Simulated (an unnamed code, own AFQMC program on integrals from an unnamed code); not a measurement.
# BGe (doublet): quantum Monte Carlo beside coupled cluster at distance Ge1–B2 = 1.988 Å, 6-31G

Aim: compute BGe (doublet) with auxiliary-field quantum Monte Carlo on the same integrals as coupled cluster, and set the energies side by side.

Computed with the unnamed code, Gaussian basis, and an in-house AFQMC program on its integrals; all values are calculated. Level: 6-31G, frozen cores.

To be run: Full CI; PBE (unrestricted); r2SCAN (unrestricted); PBE0 (unrestricted); B3LYP (unrestricted); wB97M-V (unrestricted); B2PLYP (unrestricted); CCSD(T) on UHF; CCSDT(Q) on UHF; CCSDTQ on UHF; Phaseless AFQMC, CISD trial on UHF; Phaseless AFQMC, single-determinant trial on UHF; Free-projection AFQMC, CISD trial on UHF; Phaseless AFQMC, single-determinant trial on UHF; CCSD(T) on ROHF; Full CI in the symmetry of the determinant; Full CI; Full CI (quartet); CCSDT(Q) on ROHF; CCSDTQ on ROHF; Phaseless AFQMC, CISD trial on ROHF; Phaseless AFQMC, single-determinant trial on ROHF; Phaseless AFQMC, single-determinant trial on ROHF.

13 further runs of the same task are left out: 2 for a known fault of the program, 11 that didn't finish.

## 1. The geometry

The geometry derives from a PBE0/def2-TZVP stationary point (not a proven minimum). One bond is set to the value named and the two fragments are kept rigid. No spin-orbit coupling is included. The filled d shell of Ge may be among the frozen orbitals whatever the setting's name suggests; the logs give the count.

2 atoms, charge 0, spin multiplicity 2.

Atoms are counted from 1 here; the program's logs count them from 0.

Bond lengths: Ge1–B2 1.987 Å.

## 2. Full CI

in.yaml

```yaml
crystal:
  periodic: [false, false, false]
  atoms:
    - {symbol: Ge, position_ang: [0.000000, 0.000000, 0.000000]}
    - {symbol: B, position_ang: [0.000000, 0.000000, 1.987464]}
basis:
  gaussian: {orbitals: 6-31G}
magnetization: {spin_polarized: false, initial_magnetization: 1}
correlation: {method: fci, electrons: outside_noble_gas}
```

Started as:

```bash
dft run in.yaml --threads 1 --pin off --events-out ev --progress --plain --max-ram 16896MiB --backend cuda --devices 0, --max-vram 18GiB
```

What it wrote (excerpt; [...] marks lines left out):

```text
Functional definition: HF
  name "HF"
  cite "Fock, Z. Phys. 61, 126 (1930) doi:10.1007/BF01340294"
  parent pbe
[...]
625 factors; integrals over basis functions are off by at most 9.1e-8 eV
[...]
mean field -57130.84634553 eV, -2099.5198785198 hartree, gradient 4.2e-6 eV, S^2 0.750000; 16 other end points of the search recorded, 0 dependent functions left out
[...]
determinant -57130.84634553 eV, -2099.5198785198 hartree, with singles and doubles -57133.75484878 eV, -2099.6267640429 hartree
determinant -57130.29215588 eV, -2099.4995124259 hartree, with singles and doubles -57132.85553649 eV, -2099.5937149257 hartree
[...]
determinant -57130.15338226 eV, -2099.4944125893 hartree, with singles and doubles -57133.88184783 eV, -2099.6314311715 hartree
unrestricted determinant -57131.76181466 eV, -2099.5535213897 hartree, S^2 1.7565
15 core orbitals not correlated: weight in the atoms' cores, before any rotation towards them, 0.999 or more for the frozen orbitals, at most 0.001 for the correlated occupied ones
reference -57130.84634553 eV, -2099.5198785198 hartree; 4, 3 occupied and 19, 20 virtual orbitals, 625 factors
state -57134.19464672 eV, -2099.6429263188 hartree
15 core orbitals not correlated: weight in the atoms' cores, before any rotation towards them, 0.999 or more for the frozen orbitals, at most 0.001 for the correlated occupied ones
state -57134.19811417 eV, -2099.6430537453 hartree
Total energy: -57134.19811417 eV, -2099.6430537453 hartree
```

Wall time 61 s (1 × NVIDIA H100 80GB HBM3 with 1 thread of AMD EPYC 7R13 (Zen 3), shared host); peak host memory 1.5 GiB.

From the report: 3,920,660 determinants, symmetry B1.

## 3. PBE (unrestricted)

in.yaml

```yaml
crystal:
  periodic: [false, false, false]
  atoms:
    - {symbol: Ge, position_ang: [0.000000, 0.000000, 0.000000]}
    - {symbol: B, position_ang: [0.000000, 0.000000, 1.987464]}
basis:
  gaussian: {orbitals: 6-31G}
magnetization: {spin_polarized: true, initial_magnetization: 1}
hamiltonian: {xc: {name: PBE}}
output: {orbitals: {seedname: orbitals}}
```

Started as:

```bash
dft run in.yaml --threads 1 --pin off --events-out ev --progress --plain --max-ram 5632MiB --backend cpu
```

What it wrote (excerpt; [...] marks lines left out):

```text
Functional definition: PBE
  name "PBE"
  cite "Perdew, Burke & Ernzerhof, Phys. Rev. Lett. 77, 3865 (1996) doi:10.1103/PhysRevLett.77.3865"
  parent pbe
[...]
376 factors; integrals over basis functions are off by at most 4.4e-4 eV
[...]
mean field -57169.98187232 eV, -2100.9580826023 hartree, gradient 7.5e-6 eV, S^2 1.729581; 19 other end points of the search recorded, 0 dependent functions left out
reference -57169.98190189 eV, -2100.9580836887 hartree; 19, 18 occupied and 19, 20 virtual orbitals, 376 factors
Total energy: -57169.98190189 eV, -2100.9580836887 hartree
```

Run time: 7 s. Hardware: 1 thread of AMD EPYC 7R13 (Zen 3), shared host; peak memory 1.5 GiB.

From the report: ⟨S²⟩ of the determinant 1.730 (pure doublet: 0.75). The determinant is far from a pure spin state, so its energy mixes those of several spin states (harmless only where they are near-degenerate, as at dissociation).

## 4. r2SCAN (unrestricted)

in.yaml: that of step 3 with these lines changed.

```diff
@@ -8,3 +8,2 @@
 magnetization: {spin_polarized: true, initial_magnetization: 1}
-hamiltonian: {xc: {name: PBE}}
-output: {orbitals: {seedname: orbitals}}
+hamiltonian: {xc: {name: r2SCAN}}
```

Launched as before.

What it wrote (excerpt; [...] marks lines left out):

```text
Functional definition: r2SCAN
  name "r2SCAN"
  cite "Furness, Kaplan, Ning, Perdew & Sun, J. Phys. Chem. Lett. 11, 8208 (2020) doi:10.1021/acs.jpclett.0c02405"
  cite "Furness, Kaplan, Ning, Perdew & Sun, J. Phys. Chem. Lett. 11, 9248 (2020) doi:10.1021/acs.jpclett.0c03077"
  parent r2scan
[...]
376 factors; integrals over basis functions are off by at most 4.4e-4 eV
[...]
mean field -57178.66795505 eV, -2101.2772902549 hartree, gradient 5.4e-6 eV, S^2 1.753902; 12 other end points of the search recorded, 0 dependent functions left out
reference -57178.66796572 eV, -2101.2772906472 hartree; 19, 18 occupied and 19, 20 virtual orbitals, 376 factors
Total energy: -57178.66796572 eV, -2101.2772906472 hartree
```

Wall time 11 s (1 thread of AMD EPYC 7R13 (Zen 3), shared host); peak memory 1.5 GiB.

From the report: ⟨S²⟩ of the determinant 1.754 (pure doublet: 0.75). The determinant is far from a pure spin state, so its energy mixes those of several spin states (harmless only where they are near-degenerate, as at dissociation).

## 5. PBE0 (unrestricted)

in.yaml: that of step 4 with these lines changed.

```diff
@@ -8,2 +8,3 @@
 magnetization: {spin_polarized: true, initial_magnetization: 1}
-hamiltonian: {xc: {name: r2SCAN}}
+hamiltonian: {xc: {name: PBE0}}
+output: {orbitals: {seedname: orbitals}}
```

The command is unchanged.

What it wrote (excerpt; [...] marks lines left out):

```text
Functional definition: PBE0
  name "PBE0"
  cite "Adamo & Barone, J. Chem. Phys. 110, 6158 (1999) doi:10.1063/1.478522"
  cite "Perdew, Burke & Ernzerhof, Phys. Rev. Lett. 77, 3865 (1996) doi:10.1103/PhysRevLett.77.3865"
  parent pbe
[...]
376 factors; integrals over basis functions are off by at most 4.4e-4 eV
[...]
mean field -57171.59888184 eV, -2101.0175066059 hartree, gradient 3.2e-6 eV, S^2 1.761419; 8 other end points of the search recorded, 0 dependent functions left out
reference -57171.59890413 eV, -2101.0175074253 hartree; 19, 18 occupied and 19, 20 virtual orbitals, 376 factors
Total energy: -57171.59890413 eV, -2101.0175074253 hartree
```

Run time: 4.5 s. Hardware: 1 thread of AMD EPYC 7R13 (Zen 3), shared host; peak memory 1.5 GiB.

From the report: ⟨S²⟩ of the determinant 1.761 (pure doublet: 0.75). The determinant is far from a pure spin state, so its energy mixes those of several spin states (harmless only where they are near-degenerate, as at dissociation).

## 6. B3LYP (unrestricted)

in.yaml: that of step 5 with these lines changed.

```diff
@@ -8,3 +8,2 @@
 magnetization: {spin_polarized: true, initial_magnetization: 1}
-hamiltonian: {xc: {name: PBE0}}
-output: {orbitals: {seedname: orbitals}}
+hamiltonian: {xc: {name: B3LYP}}
```

Same command.

What it wrote (excerpt; [...] marks lines left out):

```text
Functional definition: B3LYP
  name "B3LYP"
  cite "Stephens, Devlin, Chabalowski & Frisch, J. Phys. Chem. 98, 11623 (1994) doi:10.1021/j100096a001"
  cite "Becke, Phys. Rev. A 38, 3098 (1988) doi:10.1103/PhysRevA.38.3098"
  cite "Lee, Yang & Parr, Phys. Rev. B 37, 785 (1988) doi:10.1103/PhysRevB.37.785"
  cite "Vosko, Wilk & Nusair, Can. J. Phys. 58, 1200 (1980) doi:10.1139/p80-159"
[...]
376 factors; integrals over basis functions are off by at most 4.4e-4 eV
[...]
mean field -57181.04758182 eV, -2101.3647399257 hartree, gradient 2.3e-6 eV, S^2 1.752822; 8 other end points of the search recorded, 0 dependent functions left out
reference -57181.04775971 eV, -2101.3647464630 hartree; 19, 18 occupied and 19, 20 virtual orbitals, 376 factors
Total energy: -57181.04775971 eV, -2101.3647464630 hartree
```

Run time: 3.8 s. Hardware: 1 thread of AMD EPYC 7R13 (Zen 3), shared host; peak memory 1.5 GiB.

From the report: ⟨S²⟩ of the determinant 1.753 (pure doublet: 0.75). The determinant is far from a pure spin state, so its energy mixes those of several spin states (harmless only where they are near-degenerate, as at dissociation).

## 7. wB97M-V (unrestricted)

in.yaml: that of step 6 with these lines changed.

```diff
@@ -8,2 +8,3 @@
 magnetization: {spin_polarized: true, initial_magnetization: 1}
-hamiltonian: {xc: {name: B3LYP}}
+hamiltonian: {xc: {name: wB97M-V}}
+output: {orbitals: {seedname: orbitals}}
```

Launched as before.

What it wrote (excerpt; [...] marks lines left out):

```text
Functional definition: wB97M-V
  name "wB97M-V"
  cite "Mardirossian & Head-Gordon, J. Chem. Phys. 144, 214110 (2016) doi:10.1063/1.4952647"
  cite "Becke, J. Chem. Phys. 107, 8554 (1997) doi:10.1063/1.475007"
  cite "Vydrov & Van Voorhis, J. Chem. Phys. 133, 244103 (2010) doi:10.1063/1.3521275"
  # Of w^i u^j: cxij and so on, Table III.
[...]
  gx(w, u) = 1 - cx + cx01*u + cx10*w
[...]
376 factors; integrals over basis functions are off by at most 4.4e-4 eV
104 factors; integrals over basis functions are off by at most 2.6e-5 eV
[...]
mean field -57176.08234384 eV, -2101.1822707957 hartree, gradient 2.7e-6 eV, S^2 1.753300; 9 other end points of the search recorded, 0 dependent functions left out
reference -57176.08237395 eV, -2101.1822719021 hartree; 19, 18 occupied and 19, 20 virtual orbitals, 376 factors
Total energy: -57176.08237395 eV, -2101.1822719021 hartree
```

Wall time 13 s (1 thread of AMD EPYC 7R13 (Zen 3), shared host); peak memory 1.5 GiB.

From the report: ⟨S²⟩ of the determinant 1.753 (pure doublet: 0.75). The determinant is far from a pure spin state, so its energy mixes those of several spin states (harmless only where they are near-degenerate, as at dissociation).

## 8. B2PLYP (unrestricted)

in.yaml: that of step 7 with these lines changed.

```diff
@@ -8,3 +8,3 @@
 magnetization: {spin_polarized: true, initial_magnetization: 1}
-hamiltonian: {xc: {name: wB97M-V}}
-output: {orbitals: {seedname: orbitals}}
+hamiltonian: {xc: {name: B2PLYP}}
+correlation: {electrons: outside_noble_gas}
```

The command is unchanged.

What it wrote (excerpt; [...] marks lines left out):

```text
Functional definition: B2PLYP
  name "B2PLYP"
  cite "Grimme, J. Chem. Phys. 124, 034108 (2006) doi:10.1063/1.2148954"
  cite "Becke, Phys. Rev. A 38, 3098 (1988) doi:10.1103/PhysRevA.38.3098"
  cite "Lee, Yang & Parr, Phys. Rev. B 37, 785 (1988) doi:10.1103/PhysRevB.37.785"
[...]
376 factors; integrals over basis functions are off by at most 4.4e-4 eV
[...]
mean field -57166.61043361 eV, -2100.8341845148 hartree, gradient 1.5e-6 eV, S^2 1.766000; 11 other end points of the search recorded, 0 dependent functions left out
15 core orbitals not correlated: weight in the atoms' cores, before any rotation towards them, 0.997 or more for the frozen orbitals, at most 0.001 for the correlated occupied ones
reference -57166.61054522 eV, -2100.8341886164 hartree; 4, 3 occupied and 19, 20 virtual orbitals, 376 factors
second order -2.44624943 eV of doubles, -0.00000000 eV of singles
Total energy: -57167.27103256 eV, -2100.8584610787 hartree
```

Wall time 6 s (1 thread of AMD EPYC 7R13 (Zen 3), shared host); peak memory 1.5 GiB.

From the report: ⟨S²⟩ of the determinant 1.766 (pure doublet: 0.75). The determinant is far from a pure spin state, so its energy mixes those of several spin states (harmless only where they are near-degenerate, as at dissociation).

## 9. CCSD(T) on UHF

in.yaml: that of step 8 with these lines changed.

```diff
@@ -8,3 +8,2 @@
 magnetization: {spin_polarized: true, initial_magnetization: 1}
-hamiltonian: {xc: {name: B2PLYP}}
-correlation: {electrons: outside_noble_gas}
+correlation: {method: ccsd_t, electrons: outside_noble_gas, hamiltonian_folder: ham}
```

Started as:

```bash
dft run in.yaml --threads 1 --pin off --events-out ev --progress --plain --max-ram 16896MiB --backend cuda --devices 0, --max-vram 18GiB
```

What it wrote (excerpt; [...] marks lines left out):

```text
Functional definition: HF
  name "HF"
  cite "Fock, Z. Phys. 61, 126 (1930) doi:10.1007/BF01340294"
  parent pbe
[...]
376 factors; integrals over basis functions are off by at most 4.4e-4 eV
[...]
mean field -57131.76166708 eV, -2099.5535159662 hartree, gradient 6.1e-6 eV, S^2 1.756525; 29 other end points of the search recorded, 0 dependent functions left out
determinant -57131.76166708 eV, -2099.5535159662 hartree, with singles and doubles -57134.21857343 eV, -2099.6438056094 hartree
[...]
second order -1.61082007 eV of doubles, -0.00000000 eV of singles
cycle   1  -2.54040459 eV  change   -1.1e-6 eV  update   2.4e-6
[...]
cycle   5  -2.54041096 eV  change   -1.8e-6 eV  update   8.7e-7
perturbative correction -0.23474410 eV, -0.0086266867 hartree
WARN: in the space of 8 natural orbitals, full CI finds another state of this spin 0.182 eV below this run's state, or below the method's energy where it doesn't find this run's state
WARN: the results are in doubt because among natural orbitals full CI differs from the method by +0.639 eV
Total energy: -57134.53682214 eV, -2099.6555010338 hartree
In doubt: among natural orbitals full CI differs from the method by +0.639 eV
```

Wall time 67 s (1 × NVIDIA H100 80GB HBM3 with 1 thread of AMD EPYC 7R13 (Zen 3), shared host); peak host memory 1.5 GiB.

From the report: ⟨S²⟩ of the determinant 1.757 (pure doublet: 0.75); correlation -2.7752 eV; T1 0.077; largest double amplitude 0.29. The determinant is far from a pure spin state, so its energy mixes those of several spin states (harmless only where they are near-degenerate, as at dissociation). The program marks this result as in doubt; its last lines say why.

This run also writes the integrals to the folder ham.

## 10. CCSDT(Q) on UHF

in.yaml: that of step 9 with these lines changed.

```diff
@@ -8,2 +8,2 @@
 magnetization: {spin_polarized: true, initial_magnetization: 1}
-correlation: {method: ccsd_t, electrons: outside_noble_gas, hamiltonian_folder: ham}
+correlation: {method: ccsdt_q, electrons: outside_noble_gas}
```

Same command.

What it wrote (excerpt; [...] marks lines left out):

```text
Functional definition: HF
  name "HF"
  cite "Fock, Z. Phys. 61, 126 (1930) doi:10.1007/BF01340294"
  parent pbe
[...]
625 factors; integrals over basis functions are off by at most 9.1e-8 eV
[...]
mean field -57131.76181790 eV, -2099.5535215086 hartree, gradient 1.7e-6 eV, S^2 1.782262; 29 other end points of the search recorded, 0 dependent functions left out
determinant -57131.76181790 eV, -2099.5535215086 hartree, with singles and doubles -57134.24096636 eV, -2099.6446285344 hartree
[...]
second order -1.70474882 eV of doubles, -0.00000000 eV of singles
cycle   1  -2.08717773 eV  change   -3.8e-1 eV  update   8.6e-2
[...]
cycle   7  -3.08821108 eV  change    8.6e-8 eV  update   1.3e-7
perturbative correction -0.13082739 eV, -0.0048078179 hartree
WARN: in the space of 8 natural orbitals, full CI finds another state of this spin 0.326 eV below this run's state, or below the method's energy where it doesn't find this run's state
WARN: the results are in doubt because among natural orbitals full CI differs from the method by +1.136 eV
Total energy: -57134.98085637 eV, -2099.6718189906 hartree
In doubt: among natural orbitals full CI differs from the method by +1.136 eV
```

It took 62 s on 1 × NVIDIA H100 80GB HBM3 with 1 thread of AMD EPYC 7R13 (Zen 3), shared host; peak host memory 1.5 GiB.

From the report: ⟨S²⟩ of the determinant 1.782 (pure doublet: 0.75); correlation -3.2190 eV; T1 0.045; largest double amplitude 0.71. The determinant is far from a pure spin state, so its energy mixes those of several spin states (harmless only where they are near-degenerate, as at dissociation). Mind the lines of doubt at the end of the log.

(Continued in part 2 of 3.)
